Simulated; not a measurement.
## Nudged elastic band run: Si$_{12}$O$_{22}$F

input.yaml

```yaml
crystal:
  lattice:
    - [-2.4982, 4.327009, 5.4543]
    - [4.9964, 0.0, 5.4543]
    - [4.9964, 8.654019, 0.0]
  atoms:
    - { symbol: Si, position: [0.83298366, 0.23697285, 0.08725037] }
    - { symbol: Si, position: [0.19494116, 0.17930111, 0.18149936] }
    - { symbol: Si, position: [0.60821082, 0.08716186, 0.96499946] }
    - { symbol: O, position: [1.06569773, 0.19249746, 0.07342182] }
    - { symbol: O, position: [0.41598462, 0.18446447, 0.07780667] }
    - { symbol: O, position: [0.09019633, 0.66260779, 0.03016279] }
    - { symbol: O, position: [0.20039078, 0.98185938, 0.31522465] }
    - { symbol: O, position: [0.0969256, 0.35982544, 0.25984221] }
    - { symbol: O, position: [0.79753963, 0.10167876, 0.00583904] }
    - { symbol: Si, position: [0.7318902, 0.25376066, 0.62744089] }
    - { symbol: Si, position: [0.15356475, 0.14876307, 0.6699196] }
    - { symbol: Si, position: [0.47384027, 0.11344732, 0.49283332], spin: 0.09 }
    - { symbol: O, position: [0.96631592, 0.15071723, 0.61466252] }
    - { symbol: O, position: [0.10860042, 0.67313379, 0.52066146] }
    - { symbol: O, position: [0.17765927, 0.96237625, 0.81302342] }
    - { symbol: O, position: [0.09342446, 0.34516696, 0.7313959] }
    - { symbol: O, position: [0.63356078, 0.16143119, 0.55138703] }
    - { symbol: Si, position: [0.25688347, 0.74326242, 0.3621592] }
    - { symbol: Si, position: [0.64989868, 0.68419056, 0.42876995] }
    - { symbol: Si, position: [0.06197171, 0.5989133, 0.2064409] }
    - { symbol: O, position: [0.48449286, 0.65663136, 0.36830351] }
    - { symbol: O, position: [0.84527587, 0.70373011, 0.29084865] }
    - { symbol: F, position: [0.7365025, 0.16564965, 0.25962125] }
    - { symbol: O, position: [0.70731064, 0.49005817, 0.55698966] }
    - { symbol: O, position: [0.56011613, 0.87660348, 0.49382724] }
    - { symbol: O, position: [0.22941224, 0.66228874, 0.24026194] }
    - { symbol: Si, position: [0.24302692, 0.72576012, 0.87117353] }
    - { symbol: Si, position: [0.66319985, 0.66986125, 0.91854067] }
    - { symbol: Si, position: [0.06751635, 0.58099976, 0.69673874] }
    - { symbol: O, position: [0.4687539, 0.66025427, 0.88357182] }
    - { symbol: O, position: [0.84350197, 0.6863446, 0.77029703] }
    - { symbol: O, position: [0.60916609, 0.21908171, 0.79956637] }
    - { symbol: O, position: [0.73143572, 0.46804888, 0.0384739] }
    - { symbol: O, position: [0.61515668, 0.85850858, 0.98380993] }
    - { symbol: O, position: [0.22461563, 0.61941297, 0.75955276] }
magnetization:
  spin_polarized: true
basis:
  ecutwfc: 420.0
kpoints:
  mp_grid: { grid: [2, 2, 2] }
hamiltonian:
  xc: pbesol
  pseudopotentials: { kind: paw, paw: { folder: soft_1 } }
scf:
  occupations: { method: gaussian, width: 0.05 }
  lower_state_search: "off"
neb:
  images: 5
  f_tol: 0.05
  initial_path: linear
  max_iterations: 39
  final_atoms:
    - { symbol: Si, position: [0.76316612, 0.25305693, 0.12470533] }
    - { symbol: Si, position: [0.17668536, 0.15817817, 0.15880406] }
    - { symbol: Si, position: [0.6045613, 0.07030492, 0.9501246] }
    - { symbol: O, position: [1.00172485, 0.23848483, 0.07525337] }
    - { symbol: O, position: [0.37670048, 0.08570356, 0.04224846] }
    - { symbol: O, position: [0.1427269, 0.71516494, 0.07196949] }
    - { symbol: O, position: [0.13401687, 0.97545769, 0.30270317] }
    - { symbol: O, position: [0.19468179, 0.33408903, 0.21270197] }
    - { symbol: O, position: [0.72232324, 0.13230078, 0.03142266] }
    - { symbol: Si, position: [0.72590201, 0.28177139, 0.61381356] }
    - { symbol: Si, position: [0.14271724, 0.15991127, 0.68020834] }
    - { symbol: Si, position: [0.63151691, 0.12751418, 0.3814542] }
    - { symbol: O, position: [0.95803594, 0.22872673, 0.6105904] }
    - { symbol: O, position: [0.13669507, 0.72934023, 0.56577952] }
    - { symbol: O, position: [0.12743768, 0.98164071, 0.82801531] }
    - { symbol: O, position: [0.19361918, 0.34479254, 0.70002253] }
    - { symbol: O, position: [0.70518641, 0.18017079, 0.50041623] }
    - { symbol: Si, position: [0.23154925, 0.75666892, 0.38996871] }
    - { symbol: Si, position: [0.66520961, 0.68296477, 0.40436941] }
    - { symbol: Si, position: [0.09272471, 0.5566975, 0.22902532] }
    - { symbol: O, position: [0.46892589, 0.72885322, 0.34879919] }
    - { symbol: O, position: [0.85442572, 0.58645126, 0.28768793] }
    - { symbol: F, position: [0.32510519, 0.06370354, 0.56459731] }
    - { symbol: O, position: [0.64488704, 0.5198605, 0.5633381] }
    - { symbol: O, position: [0.69829655, 0.88338646, 0.41504122] }
    - { symbol: O, position: [0.18195053, 0.59075502, 0.34377626] }
    - { symbol: Si, position: [0.23370024, 0.75504266, 0.89612647] }
    - { symbol: Si, position: [0.66906965, 0.65837098, 0.91584217] }
    - { symbol: Si, position: [0.09285804, 0.56657872, 0.722595] }
    - { symbol: O, position: [0.47122463, 0.72468365, 0.85810547] }
    - { symbol: O, position: [0.85667955, 0.5842502, 0.78826696] }
    - { symbol: O, position: [0.60654605, 0.2055666, 0.78341634] }
    - { symbol: O, position: [0.6503099, 0.48372543, 0.06804236] }
    - { symbol: O, position: [0.70776579, 0.84333549, 0.94564693] }
    - { symbol: O, position: [0.18690765, 0.60332976, 0.83345491] }
  order_check: true
```

Run as:

```bash
$ dft run input.yaml --threads 4 --pin off --max-ram 10240MiB --backend cpu --events-out ev --progress --plain --runs-dir out
```

Output, in part (warnings, iteration lines):

```
NEB end point (image 0): max|allowed force component| = 1.938e-2 eV/Å (the criterion of neb.relax_end_points is 1.000e-2)
NEB end point (image 6): max|allowed force component| = 2.072e-2 eV/Å (the criterion of neb.relax_end_points is 1.000e-2)
NEB iter   1: max|band force component| = 2.706e3 eV/Å  barrier→ = 644.1768 eV  barrier← = 644.2569 eV  Δτ_max = 0.2000 Å  (105 SCF iters)
NEB iter   2: max|band force component| = 6.152e2 eV/Å  barrier→ = 145.2620 eV  barrier← = 145.3420 eV  Δτ_max = 0.1973 Å  (53 SCF iters)
NEB iter   3: max|band force component| = 4.135e2 eV/Å  barrier→ = 88.7156 eV  barrier← = 88.7957 eV  Δτ_max = 0.1955 Å  (48 SCF iters)
NEB iter   4: max|band force component| = 1.653e2 eV/Å  barrier→ = 35.1244 eV  barrier← = 35.2044 eV  Δτ_max = 0.1959 Å  (48 SCF iters)
NEB iter   5: max|band force component| = 8.560e1 eV/Å  barrier→ = 17.5844 eV  barrier← = 17.6645 eV  Δτ_max = 0.1972 Å  (46 SCF iters)
NEB iter   6: max|band force component| = 3.749e1 eV/Å  barrier→ = 8.8017 eV  barrier← = 8.8818 eV  Δτ_max = 0.2000 Å  (49 SCF iters)
NEB iter   7: max|band force component| = 1.946e1 eV/Å  barrier→ = 5.1417 eV  barrier← = 5.2217 eV  Δτ_max = 0.1970 Å  (46 SCF iters)
NEB iter   8: max|band force component| = 8.113e0 eV/Å  barrier→ = 3.1384 eV  barrier← = 3.2185 eV  Δτ_max = 0.1975 Å  (46 SCF iters)
[... lines left out ...]
Error: NEB band did not converge after 39 iterations: max|band force component| = 6.30e-2 eV/Å (threshold 5.0e-2); raise `neb.max_iterations` in a new run, which can start from the last band evaluated (`neb.initial_path`, with `crystal.atoms` and `neb.final_atoms` set to its first and last images), …
```

The run ended unconverged. The band didn't meet its force threshold, so its energies are provisional: the largest band force was still 0.06 eV/Å, and over the last iterations the top stayed at 1.06 eV. Neighbouring images lie up to 1.6 Å apart, so the band is torn or far too coarse. Limits of this set-up: coarse k mesh, PAW files made for another functional, a small cell, in which the defect meets its images, a typed lattice constant that wasn't relaxed here.

Final band (atoms are numbered from 1 in the order of the input):

| image | path coordinate (Å) | energy (eV) | Si1–F23 (Å) | Si11–Si12 (Å) | Si1–Si12 (Å) |
| --- | --- | --- | --- | --- | --- |
| 0 | 0.00 | 0.00 | 1.60 | 2.43 | 4.01 |
| 1 | 1.63 | 1.06 | 1.98 | 2.43 | 3.61 |
| 2 | 3.22 | 0.21 | 2.79 | 2.37 | 3.76 |
| 3 | 4.81 | 0.33 | 2.71 | 2.40 | 3.58 |
| 4 | 6.40 | 0.33 | 3.01 | 3.58 | 2.38 |
| 5 | 7.99 | 0.15 | 3.08 | 3.78 | 2.37 |
| 6 | 9.58 | -0.08 | 4.57 | 3.83 | 2.38 |

Run time: 66 min on 4 threads of Arm Neoverse V2 (shared host), peak memory 5 GiB.
